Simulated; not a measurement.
# TeAs2: structure types compared

Aim: relax 2 candidate structures of TeAs2 by the same steps and rank them by energy.

Computed with an electronic-structure code (DFT PBE, scalar-relativistic, plane waves, PAW, unless a step's input says otherwise).

## Step 1: The starting structure

The structure is tetragonal, space group I4_1/amd (No. 141). The conventional cell has a = 7.113 Å, b = 7.113 Å, c = 5.881 Å, α = 90.00°, β = 90.00°, γ = 90.00°. Around Te (site symmetry -4m2) lie 4 As at 2.83 Å. As (site symmetry 2/m) has 2 Te at 2.83 Å and 4 As at 2.91 Å as nearest neighbours.

As a file:

```xyz
6
Lattice="-3.5565 3.5565 2.9405 3.5565 -3.5565 2.9405 3.5565 3.5565 -2.9405" Properties=species:S:1:pos:R:3 pbc="T T T"
Te    0.0000    3.5565    1.4703
Te    0.0000    0.0000    0.0000
As    1.7782    0.0000    2.2054
As    1.7782    3.5565   -0.7351
As    3.5565    1.7782    0.7351
As    0.0000    1.7782    3.6756
```

This is candidate A: structure listed in a database for this formula (I4_1/amd, No. 141).

## Step 2: Quick check of gap, pressure and forces (candidate A)

input.yaml

```yaml
crystal:
  lattice:
    - [-3.556454, 3.556454, 2.940516]
    - [3.556454, -3.556454, 2.940516]
    - [3.556454, 3.556454, -2.940516]
  atoms:
    - { symbol: Te, position: [0.75, 0.25, 0.5] }
    - { symbol: Te, position: [0.0, 0.0, 0.0] }
    - { symbol: As, position: [0.375, 0.625, 0.25] }
    - { symbol: As, position: [0.375, 0.125, 0.75] }
    - { symbol: As, position: [0.375, 0.625, 0.75] }
    - { symbol: As, position: [0.875, 0.625, 0.25] }
basis:
  ecutwfc: 420
kpoints:
  mp_grid: { grid: [4, 4, 4] }
hamiltonian:
  xc: pbe
scf:
  occupations: { method: gaussian, width: 0.1 }
  lower_state_search: "off"
output:
  forces: true
  stress: true
  eigenvalues: true
```

Run with:

```bash
$ dft run input.yaml --threads 1 --pin off --max-ram 2560MiB --backend cpu --events-out ev --progress --plain --runs-dir out
```

Standard output (excerpt; [...] marks lines left out):

```text
[...]
SCF converged after 8 iterations
Free energy (F): -33383.097268 eV
[...]
E sigma→0 (E₀):  -33383.083794 eV
Entropy (-TS):   -0.026948 eV (-4.491 meV/atom)
Fermi energy:    9.962969 eV
[...]
--- Forces (eV/Å), atoms counted from 1 ---
  atom   1  Te    -0.00000000     0.00000000    -0.00000000
  atom   2  Te     0.00000000     0.00000000     0.00000000
  atom   3  As     0.00000000    -0.00000000     0.00000000
  atom   4  As     0.00000000    -0.00000000    -0.00000000
  atom   5  As     0.00000000     0.00000000     0.00000000
  atom   6  As    -0.00000000     0.00000000     0.00000000
[...]
--- Stress (GPa, compression-positive) ---
       -1.101870      -0.000000      -0.000000
       -0.000000      -1.101870       0.000000
       -0.000000      -0.000000      -2.045465
  P = ⅓ Tr σ = -1.4164 GPa (-14.164 kbar)
--- Band table (eV; the first three rows and the last of 13) ---
[...]
```

Wall time 3.7 s (1 thread of Intel Xeon 6975P-C (Granite Rapids), shared host); peak memory 0.46 GiB.

Read-out: pressure -1.4 GPa, largest force 0.00 eV/Å, gap on this mesh none (metal). By this gap the next run takes a mesh of 8×8×8.

## Step 3: Relaxing cell and atoms (candidate A)

Edit input.yaml of step 2 so:

```diff
@@ -15,3 +15,3 @@
 kpoints:
-  mp_grid: { grid: [4, 4, 4] }
+  mp_grid: { grid: [8, 8, 8] }
 hamiltonian:
@@ -20,3 +20,2 @@
   occupations: { method: gaussian, width: 0.1 }
-  lower_state_search: "off"
 output:
@@ -25 +24,6 @@
   eigenvalues: true
+relax:
+  adjacent_minimum: "off"
+  f_tol: 0.01
+  max_steps: 80
+  cell: { stress_tol: 0.05 }
```

Run with:

```bash
$ dft run input.yaml --threads 1 --pin off --max-ram 2560MiB --backend cpu --events-out ev --progress --plain --runs-dir out
```

Standard output:

```text
Warning: RAYON_NUM_THREADS=1 ignored (pool sized by the plan → 1); use --threads N
Engine: dft, x86_64-unknown-linux-gnu
Pseudopotentials: kind: paw
Pseudopotential: Te, paw, valence charge 16, recommended cutoff 420 eV (normal), Te.paw
Pseudopotential: As, paw, valence charge 15, recommended cutoff 420 eV (normal), As.paw
Functional definition: PBE
  parameter kappa = 0.804
  parameter beta = 0.06672455060314922
  exchange = pbe_x(kappa = kappa, mu = beta*pi^2/3)
  correlation = pbe_c(beta = beta)
Crystal: 6 atoms, lattice volume = 148.771 Å³
Basis set: ecut = 420 eV, 2893 PW (Γ), exchange–correlation on 80×80×80 points (8 copies of the dense FFT grid, shifted against one another)
Bands: 56, of which v1, the nominal top of the filled ones, is band 46 counted from 1 (45 counted from 0)
Symmetry: 16 space group operations
Space group: I41/amd (ITA 141), of the structure as read, at distance tolerance 5.3e-5 Å
k-points: 59 of 512
Non-local potential: Te, projectors of the file, l = 0: 2, l = 1: 2, l = 2: 2, l = 3: 2
Non-local potential: As, projectors of the file, l = 0: 2, l = 1: 2, l = 2: 3, l = 3: 1
PAW form: soft (Blöchl's): semilocal exchange-correlation on the pseudo side does not see the compensation charge
PAW one-centre angular grid: Te, 590 points (default); XC on 64 Gauss nodes
PAW one-centre angular grid: As, 590 points (default); XC on 64 Gauss nodes
Initial density: superposition of atomic densities (neutral atoms: chi_scale 0, normalization atom), corrected by the library's trained network
Initial wavefunctions: pseudopotential atomic-orbital guess
Functional: x = pbe(κ = 0.804, μ = 0.2195149727645171), c = pbe(β = 0.06672455060314922)
SCF iter   1: F=—  HF=-33383.220301 eV  |F-HF|=—  |Δ(HF+E_count)|=         —  Δρ=1.91e-3  dr2=1.04e-2  ethr=1.77e-3  ⟨swp⟩=7.1  Hψ=12844  notcnv=0  defer=10
preconditioner: auto → Kerker (q_TF=auto, 2.518 Å⁻¹)  [metal: Δε(μ)=0.011 eV  Ē_g=8.911 eV  σ=0.100 eV  W_gap=0.06  n_scr=46 (ndim 8)  ℏωp=17.2 eV  f_vac=0.000  D(μ)=3.17/eV (n_scr^D=16)]
SCF iter   2: F=—  HF=-33383.217341 eV  |F-HF|=—  |Δ(HF+E_count)|=   2.96e-3  Δρ=1.21e-3  dr2=4.35e-3  ethr=1.13e-5  ⟨swp⟩=3.0  Hψ=6234  notcnv=0  defer=13
SCF iter   3: F=—  HF=-33383.216939 eV  |F-HF|=—  |Δ(HF+E_count)|=   4.02e-4  Δρ=4.12e-4  dr2=4.56e-4  ethr=4.73e-6  ⟨swp⟩=2.0  Hψ=5255  notcnv=0  defer=13
SCF iter   4: F=—  HF=-33383.216560 eV  |F-HF|=—  |Δ(HF+E_count)|=   3.79e-4  Δρ=2.60e-4  dr2=1.38e-4  ethr=4.96e-7  ⟨swp⟩=2.0  Hψ=5276  notcnv=0  defer=13
SCF iter   5: F=—  HF=-33383.216573 eV  |F-HF|=—  |Δ(HF+E_count)|=   1.32e-5  Δρ=1.15e-4  dr2=3.58e-5  ethr=1.49e-7  ⟨swp⟩=2.0  Hψ=5868  notcnv=0  defer=13
SCF iter   6: F=—  HF=-33383.216541 eV  |F-HF|=—  |Δ(HF+E_count)|=   3.25e-5  Δρ=4.84e-5  dr2=4.71e-6  ethr=3.89e-8  ⟨swp⟩=2.0  Hψ=5760  notcnv=0  defer=13
SCF iter   7: F=—  HF=-33383.216539 eV  |F-HF|=—  |Δ(HF+E_count)|=   1.96e-6  Δρ=1.48e-5  dr2=3.62e-7  ethr=5.12e-9  ⟨swp⟩=2.0  Hψ=5275  notcnv=0  defer=13
SCF iter   8: F=-33383.216539 eV  HF=-33383.216539 eV  |F-HF|=1.72e-9  |Δ(HF+E_count)|=   1.01e-7  Δρ=2.57e-6  dr2=1.07e-8  ethr=1.09e-10  ⟨swp⟩=9.5  Hψ=12592  notcnv=0
SCF 1 converged in 8 iterations: F = -33383.216539 eV  dr2 = 1.07e-8
relax step   1: F+E_penalty+E_count = -33383.21653895 eV  Δ(F+E_penalty+E_count) = +0.000e0 eV  max|allowed force component| = 8.674e-19 eV/Å  Δτ_max = 0.0000 Å  P = -0.688 GPa  Ω = 148.771 Å³  (8 SCF iters, dr2 threshold 1.00e-7 eV, accepted)
Crystal: 6 atoms, lattice volume = 146.282 Å³
Initial density: handed on by an earlier stage of this run
Initial wavefunctions: those handed on with the density
iter 1 solved again at ethr=1.81e-6 eV; its pass at ethr=3.10e-3 eV (dr2=1.67e-3 eV) is discarded
SCF iter   1: F=—  HF=-33383.219788 eV  |F-HF|=—  |Δ(HF+E_count)|=         —  Δρ=7.23e-4  dr2=1.71e-3  ethr=1.81e-6  ⟨swp⟩=2.1  Hψ=15962  notcnv=0
preconditioner: auto → Kerker (q_TF=auto, 2.525 Å⁻¹)  [metal: Δε(μ)=0.009 eV  Ē_g=9.017 eV  σ=0.100 eV  W_gap=0.05  n_scr=46 (ndim 8)  ℏωp=17.4 eV  f_vac=0.000  D(μ)=3.30/eV (n_scr^D=16)]
SCF iter   2: F=—  HF=-33383.219591 eV  |F-HF|=—  |Δ(HF+E_count)|=   1.97e-4  Δρ=4.62e-4  dr2=6.66e-4  ethr=1.81e-6  ⟨swp⟩=1.0  Hψ=3304  notcnv=0
SCF iter   3: F=—  HF=-33383.219494 eV  |F-HF|=—  |Δ(HF+E_count)|=   9.69e-5  Δρ=1.40e-4  dr2=5.32e-5  ethr=7.24e-7  ⟨swp⟩=2.7  Hψ=5463  notcnv=0
SCF iter   4: F=—  HF=-33383.219465 eV  |F-HF|=—  |Δ(HF+E_count)|=   2.90e-5  Δρ=7.66e-5  dr2=1.24e-5  ethr=5.78e-8  ⟨swp⟩=2.0  Hψ=5425  notcnv=0
SCF iter   5: F=—  HF=-33383.219468 eV  |F-HF|=—  |Δ(HF+E_count)|=   2.38e-6  Δρ=1.81e-5  dr2=6.03e-7  ethr=1.35e-8  ⟨swp⟩=2.0  Hψ=4225  notcnv=0
SCF iter   6: F=-33383.219468 eV  HF=-33383.219468 eV  |F-HF|=5.06e-9  |Δ(HF+E_count)|=   3.14e-7  Δρ=5.65e-6  dr2=5.93e-8  ethr=6.52e-10  ⟨swp⟩=5.8  Hψ=12268  notcnv=0
SCF 2 converged in 6 iterations: F = -33383.219468 eV  dr2 = 5.93e-8
relax step   2: F+E_penalty+E_count = -33383.21946784 eV  Δ(F+E_penalty+E_count) = -2.929e-3 eV  max|allowed force component| = 6.505e-19 eV/Å  Δτ_max = 0.0000 Å  P = +0.673 GPa  Ω = 146.282 Å³  energy of the carried Pulay correction = +3.844e-4 eV  (6 SCF iters, dr2 threshold 6.00e-7 eV, accepted)
Crystal: 6 atoms, lattice volume = 147.725 Å³
iter 1 solved again at ethr=4.86e-7 eV; its pass at ethr=3.10e-3 eV (dr2=4.47e-4 eV) is discarded
SCF iter   1: F=—  HF=-33383.222681 eV  |F-HF|=—  |Δ(HF+E_count)|=         —  Δρ=3.18e-4  dr2=3.79e-4  ethr=4.86e-7  ⟨swp⟩=2.8  Hψ=14318  notcnv=0
preconditioner: auto → Kerker (q_TF=auto, 2.521 Å⁻¹)  [metal: Δε(μ)=0.003 eV  Ē_g=8.965 eV  σ=0.100 eV  W_gap=0.02  n_scr=46 (ndim 8)  ℏωp=17.3 eV  f_vac=0.000  D(μ)=3.31/eV (n_scr^D=16)]
SCF iter   2: F=—  HF=-33383.222620 eV  |F-HF|=—  |Δ(HF+E_count)|=   6.09e-5  Δρ=1.97e-4  dr2=1.34e-4  ethr=4.12e-7  ⟨swp⟩=1.0  Hψ=3304  notcnv=0
SCF iter   3: F=—  HF=-33383.222603 eV  |F-HF|=—  |Δ(HF+E_count)|=   1.67e-5  Δρ=6.88e-5  dr2=1.32e-5  ethr=1.45e-7  ⟨swp⟩=2.4  Hψ=5408  notcnv=0
SCF iter   4: F=—  HF=-33383.222599 eV  |F-HF|=—  |Δ(HF+E_count)|=   4.57e-6  Δρ=3.75e-5  dr2=2.93e-6  ethr=1.44e-8  ⟨swp⟩=2.0  Hψ=5425  notcnv=0
SCF iter   5: F=-33383.222599 eV  HF=-33383.222599 eV  |F-HF|=5.01e-9  |Δ(HF+E_count)|=   5.00e-7  Δρ=9.02e-6  dr2=1.44e-7  ethr=6.52e-10  ⟨swp⟩=3.4  Hψ=11695  notcnv=0
SCF 3 converged in 5 iterations: F = -33383.222599 eV  dr2 = 1.44e-7
relax step   3: F+E_penalty+E_count = -33383.22259908 eV  Δ(F+E_penalty+E_count) = -3.131e-3 eV  max|allowed force component| = 6.505e-19 eV/Å  Δτ_max = 0.0000 Å  P = -0.012 GPa  Ω = 147.725 Å³  energy of the carried Pulay correction = +1.643e-4 eV  (5 SCF iters, dr2 threshold 6.00e-7 eV, accepted)
Initial wavefunctions: pseudopotential atomic-orbital guess (no wavefunctions were taken with the density)
iter 1 solved again at ethr=9.50e-8 eV; its pass at ethr=3.10e-3 eV (dr2=8.74e-5 eV) is discarded
SCF iter   1: F=—  HF=-33383.222410 eV  |F-HF|=—  |Δ(HF+E_count)|=         —  Δρ=4.61e-5  dr2=2.00e-7  ethr=9.50e-8  ⟨swp⟩=3.3  Hψ=20586  notcnv=0
preconditioner: auto → Kerker (q_TF=auto, 2.521 Å⁻¹)  [metal: Δε(μ)=0.018 eV  Ē_g=8.966 eV  σ=0.100 eV  W_gap=0.10  n_scr=46 (ndim 8)  ℏωp=17.3 eV  f_vac=0.000  D(μ)=3.31/eV (n_scr^D=16)]
SCF iter   2: F=—  HF=-33383.222420 eV  |F-HF|=—  |Δ(HF+E_count)|=   1.00e-5  Δρ=2.38e-5  dr2=9.99e-8  ethr=2.18e-10  ⟨swp⟩=2.1  Hψ=5929  notcnv=0
SCF iter   3: F=—  HF=-33383.222429 eV  |F-HF|=—  |Δ(HF+E_count)|=   8.20e-6  Δρ=5.88e-6  dr2=2.95e-8  ethr=1.09e-10  ⟨swp⟩=2.0  Hψ=3619  notcnv=0
SCF iter   4: F=—  HF=-33383.222429 eV  |F-HF|=—  |Δ(HF+E_count)|=   3.04e-7  Δρ=2.57e-6  dr2=3.75e-9  ethr=3.21e-11  ⟨swp⟩=3.0  Hψ=5601  notcnv=0
SCF iter   5: F=—  HF=-33383.222429 eV  |F-HF|=—  |Δ(HF+E_count)|=   8.90e-8  Δρ=2.45e-7  dr2=9.17e-11  ethr=4.08e-12  ⟨swp⟩=3.0  Hψ=5595  notcnv=0
SCF iter   6: F=-33383.222429 eV  HF=-33383.222429 eV  |F-HF|=7.28e-12  |Δ(HF+E_count)|=  1.53e-10  Δρ=5.47e-8  dr2=4.87e-12  ethr=1.00e-12  ⟨swp⟩=5.1  Hψ=11042  notcnv=0
SCF 4 converged in 6 iterations: F = -33383.222429 eV  dr2 = 4.87e-12
relax step   4: F+E_penalty+E_count = -33383.22242907 eV  Δ(F+E_penalty+E_count) = +1.700e-4 eV  max|allowed force component| = 2.891e-19 eV/Å  Δτ_max = 0.0000 Å  P = -0.012 GPa  Ω = 147.725 Å³  stress off target by 1.28e-2 GPa  SCF on the basis re-selected at this cell (its energy is not comparable with the rows above)  (6 SCF iters)
basis re-selected at this cell: Δ(F+E_penalty+E_count) = +1.700e-4 eV, ΔP = +0.000 GPa vs the last step (what re-selecting the basis moved, of the pressure what is left beyond the Pulay correction that the steps carried, after the strain that the cell walked since its last selection, with what the two solves' SCF thresholds leave and, on support functions, any second-order correction that the steps lacked; it is no measure of the basis error at this ecutwfc). This SCF's stress stands 1.28e-2 GPa from its target on what of the cell is left free (relax.cell.stress_tol is 5.00e-2 GPa) and its largest allowed force component is 2.89e-19 eV/Å (relax.f_tol is 1.00e-2 eV/Å): within both
SCF converged after 6 iterations
Free energy (F): -33383.222429 eV
Harris-Foulkes:  -33383.222429 eV  (|F-HF|=7.28e-12)
Internal energy: -33383.205901 eV  (E = F + TS)
E sigma→0 (E₀):  -33383.214165 eV
Entropy (-TS):   -0.016528 eV (-2.755 meV/atom)
Fermi energy:    10.109004 eV
--- Per-component energies (eV) ---
  E_band       = -1430.119469
  E_kinetic    = 766.707822
  E_local      = -8987.878751  (includes V_loc(G=0)·N_el)
  E_nonlocal   = -3304.225823
  E_hartree    = 5222.065229
  E_xc         = -563.946833
  E_vxc        = -523.018953  (∫ρ·V_xc dr)
  E_paw        = -16661.595363  (= ΣΔE_a)
  E_vpaw       = 174.166131  (= ΣTr[D̂ρ^β])
  E_aug_tail   = -0.000276  (compensation charges beyond the density's cutoff)
  E_ewald      = -9854.331905
  E_smearing   = -0.016528  (= −TS)
  E_closure    = -0.000000  (closes the sum)
  Σ components = -33383.222429   (vs F -33383.222429, Δ=0.00e0)
--- Forces (eV/Å), atoms counted from 1 ---
  atom   1  Te     0.00000000     0.00000000     0.00000000
  atom   2  Te     0.00000000     0.00000000     0.00000000
  atom   3  As    -0.00000000    -0.00000000    -0.00000000
  atom   4  As    -0.00000000    -0.00000000     0.00000000
  atom   5  As    -0.00000000    -0.00000000    -0.00000000
  atom   6  As    -0.00000000     0.00000000    -0.00000000
  max |Σ_I F_I| component: 8.67e-19 eV/Å
--- Stress (GPa, compression-positive) ---
       -0.011295       0.000000       0.000000
        0.000000      -0.011295      -0.000000
        0.000000       0.000000      -0.012821
  P = ⅓ Tr σ = -0.0118 GPa (-0.118 kbar)
--- Band table (eV; the first three rows and the last of 59) ---
  k-point 0: bands = ["-26.8917", "-26.8902", "-26.8731", "-26.8731", "-26.8690", "-26.8690", "-26.8098", "-26.8049", "-26.8027", "-26.8021", "-25.8895", "-25.8784", "-25.8784", "-25.8739", "-25.8653", "-25.8653", "-25.8639", "-25.8614", "-25.8469", "-25.8457", "-25.8447", "-25.8447", "-25.8329", "-25.8131", "-25.8048", "-25.8048", "-25.7983", "-25.7983", "-25.7953", "-25.7732", "-3.9337", "-0.7897", "-0.0987", "-0.0987", "0.7832", "1.2276", "4.4602", "4.7453", "6.0722", "6.0722", "6.2019", "7.3982", "7.3982", "7.9423", "7.9423", "9.4586", "11.9425", "13.1701", "13.1701", "13.9663", "14.1207", "14.3839", "15.1381", "15.1381", "15.5706", "16.5108"]
  k-point 1: bands = ["-26.8916", "-26.8903", "-26.8730", "-26.8729", "-26.8692", "-26.8691", "-26.8095", "-26.8048", "-26.8027", "-26.8024", "-25.8889", "-25.8787", "-25.8776", "-25.8735", "-25.8656", "-25.8651", "-25.8642", "-25.8615", "-25.8469", "-25.8453", "-25.8448", "-25.8446", "-25.8323", "-25.8128", "-25.8056", "-25.8043", "-25.7994", "-25.7977", "-25.7956", "-25.7745", "-3.8587", "-1.0458", "-0.0638", "-0.0197", "0.7360", "1.1447", "4.4774", "4.9348", "6.1588", "6.2183", "6.2442", "7.5671", "7.6269", "7.6725", "7.7484", "9.9042", "11.8337", "12.7170", "13.0504", "13.5884", "14.1980", "14.2991", "14.8217", "14.8908", "15.9064", "16.3396"]
  k-point 2: bands = ["-26.8915", "-26.8905", "-26.8725", "-26.8724", "-26.8696", "-26.8695", "-26.8086", "-26.8046", "-26.8032", "-26.8030", "-25.8872", "-25.8795", "-25.8754", "-25.8724", "-25.8664", "-25.8653", "-25.8644", "-25.8616", "-25.8466", "-25.8450", "-25.8445", "-25.8445", "-25.8299", "-25.8118", "-25.8083", "-25.8030", "-25.8023", "-25.7965", "-25.7961", "-25.7779", "-3.6360", "-1.5909", "0.0388", "0.0942", "0.6160", "0.9356", "4.5572", "5.2944", "6.0522", "6.5381", "6.6228", "7.3849", "7.6014", "8.0346", "8.2609", "10.4560", "11.5693", "11.5905", "12.2786", "12.8958", "13.9998", "14.0585", "14.6031", "15.3924", "15.8965", "16.1932"]
  k-point 58: bands = ["-26.8909", "-26.8909", "-26.8731", "-26.8731", "-26.8691", "-26.8691", "-26.8059", "-26.8059", "-26.8038", "-26.8038", "-25.8763", "-25.8763", "-25.8731", "-25.8731", "-25.8670", "-25.8670", "-25.8640", "-25.8640", "-25.8449", "-25.8449", "-25.8447", "-25.8447", "-25.8060", "-25.8060", "-25.8052", "-25.8052", "-25.8051", "-25.8051", "-25.8032", "-25.8032", "-2.2778", "-2.2778", "-0.6246", "-0.6246", "0.0306", "0.0306", "6.1535", "6.1535", "7.2768", "7.2768", "7.3700", "7.3700", "9.3829", "9.3829", "10.1481", "10.1481", "10.2802", "10.2802", "10.8351", "10.8351", "12.9045", "12.9045", "13.7077", "13.7077", "16.3987", "16.3987"]
--- Relaxed structure (3 steps of the walk, 3 accepted, 1 SCFs on fresh bases) ---
  F+E_penalty+E_count = -33383.22242907 eV   max|allowed force component| = 2.891e-19 eV/Å   (the final SCF, on the basis selected at the relaxed cell)
  cell:  # Å, volume = 147.7246 Å³
    - [-3.562200709321892, 3.562200709321892, 2.9104224457974315]
    - [3.562200709321892, -3.562200709321892, 2.9104224457974315]
    - [3.562200709321892, 3.562200709321892, -2.9104224457974315]
  atoms:
    - { symbol: Te, position: [0.7499999999999999, 0.25000000000000006, 0.49999999999999994] }
    - { symbol: Te, position: [-2.715721162830268e-34, -2.050618198187772e-34, -2.849207319776479e-34] }
    - { symbol: As, position: [0.37499999999999994, 0.625, 0.24999999999999997] }
    - { symbol: As, position: [0.3749999999999999, 0.125, 0.7499999999999999] }
    - { symbol: As, position: [0.375, 0.625, 0.75] }
    - { symbol: As, position: [0.875, 0.625, 0.24999999999999997] }
```

Run time: 60 s. Hardware: 1 thread of Intel Xeon 6975P-C (Granite Rapids), shared host; peak memory 0.69 GiB.

Step by step:

```csv
step,energy from step 1 (eV/cell),largest force component (eV/Å),pressure (GPa),volume (Å³)
1,0.0000,0.0000,-0.69,148.77
2,-0.0029,0.0000,0.67,146.28
3,-0.0061,0.0000,-0.01,147.72
4,-0.0059,0.0000,-0.01,147.72
```

Step 1 is the start. Step 4 repeats the geometry before it on a plane-wave basis chosen anew for that cell, so its energy need not be comparable with the rows above.

Lengths and angles in the start's conventional setting:

|  | before | after | change |
| --- | --- | --- | --- |
| a (Å) | 7.113 | 7.124 | +0.2 % |
| b (Å) | 7.113 | 7.124 | +0.2 % |
| c (Å) | 5.881 | 5.821 | -1.0 % |
| volume (Å³/atom) | 24.80 | 24.62 | -0.7 % |
| shortest distance (Å) | 2.833 | 2.817 | -0.6 % |
| space group (0.01 Å) | I4_1/amd | I4_1/amd | same |

The run keeps the 16 symmetry operations of the start, so it could not have lowered the symmetry.

## Step 4: The same system, input altered

input.yaml

```yaml
crystal:
  lattice:
    - [-3.5622007093, 3.5622007093, 2.9104224458]
    - [3.5622007093, -3.5622007093, 2.9104224458]
    - [3.5622007093, 3.5622007093, -2.9104224458]
  atoms:
    - { symbol: Te, position: [0.75, 0.25, 0.5] }
    - { symbol: Te, position: [0.0, 0.0, 0.0] }
    - { symbol: As, position: [0.375, 0.625, 0.25] }
    - { symbol: As, position: [0.375, 0.125, 0.75] }
    - { symbol: As, position: [0.375, 0.625, 0.75] }
    - { symbol: As, position: [0.875, 0.625, 0.25] }
basis:
  ecutwfc: 420
kpoints:
  mp_grid: { grid: [8, 8, 8] }
hamiltonian:
  xc: pbe
scf:
  occupations: { method: gaussian, width: 0.1 }
  max_iter: 60
output:
  forces: true
  eigenvalues: true
  stress: true
magnetization:
  spin_polarized: true
  initial_magnetization: 40
```

Run with:

```bash
$ dft run input.yaml --threads 1 --pin off --max-ram 2560MiB --backend cpu --events-out ev --progress --plain --runs-dir out
```

Standard output (excerpt; [...] marks lines left out):

```text
Warning: RAYON_NUM_THREADS=1 ignored (pool sized by the plan → 1); use --threads N
[...]
Pseudopotentials: kind: paw
Pseudopotential: Te, paw, valence charge 16, recommended cutoff 420 eV (normal), Te.paw
Pseudopotential: As, paw, valence charge 15, recommended cutoff 420 eV (normal), As.paw
Functional definition: PBE
[...]
Crystal: 6 atoms, lattice volume = 147.725 Å³
Basis set: ecut = 420 eV, 2893 PW (Γ), exchange–correlation on 80×80×80 points (8 copies of the dense FFT grid, shifted against one another)
[...]
WARN: the starting moments were not kept: the SCF closed with an absolute magnetisation of 2.0e-5 μB, where they sum to 40 μB in size (6 sites). That is at most 0.1 of that sum. Measured as dr2_m measures the in/out step, that magnetisation stands 1.4e-11 eV from none, at or under the [...]
Fermi energy:    10.109004 eV
[...]
--- Forces (eV/Å), atoms counted from 1 ---
  atom   1  Te    -0.00000000    -0.00000000     0.00000000
  atom   2  Te    -0.00000000     0.00000000     0.00000000
  atom   3  As    -0.00000000     0.00000000    -0.00000000
  atom   4  As    -0.00000000     0.00000000     0.00000000
  atom   5  As     0.00000000     0.00000000    -0.00000000
  atom   6  As     0.00000000     0.00000000     0.00000000
[...]
--- Stress (GPa, compression-positive) ---
       -0.011304      -0.000000       0.000000
       -0.000000      -0.011304      -0.000000
       -0.000000      -0.000000      -0.012821
  P = ⅓ Tr σ = -0.0118 GPa (-0.118 kbar)
--- Band table (eV; the first three rows and the last of 118) ---
[...]
```

Run time: 65 s. Hardware: 1 thread of Intel Xeon 6975P-C (Granite Rapids), shared host; peak memory 1.1 GiB.

## Step 5: Can this result be trusted?

The program finished normally, with warnings (seeded moment not kept). Its log warns: «the starting moments were not kept: the SCF closed with an absolute magnetisation of 2.0e-5 μB, where they sum to 40 μB in size (6 sites) ...»

The suspect setting: magnetization.spin_polarized is true; magnetization.initial_magnetization is 40. The risk: unrealistic starting moment. The run ends with a total moment of 0.00 μB. Here it did no harm, as the sound run's energy shows (within 1 meV an atom).

The way back: delete magnetization.spin_polarized and magnetization.initial_magnetization (the default then holds).

| run | ending | energy change | pressure (GPa) | gap (eV) | force (eV/Å) | cycles | time |
| --- | --- | --- | --- | --- | --- | --- | --- |
| step 3 | converged | 0 | 0.0 | 0.00 | 0.00 | - | 60 s |
| altered | converged | 0.0 meV/atom | 0.0 | 0.00 | 0.00 | 16 | 65 s |

With the changed spin polarisation the energy stays within 0.5 meV/atom: no moment survives, so both runs end on the same non-magnetic state.

[end of part 1 of 3]
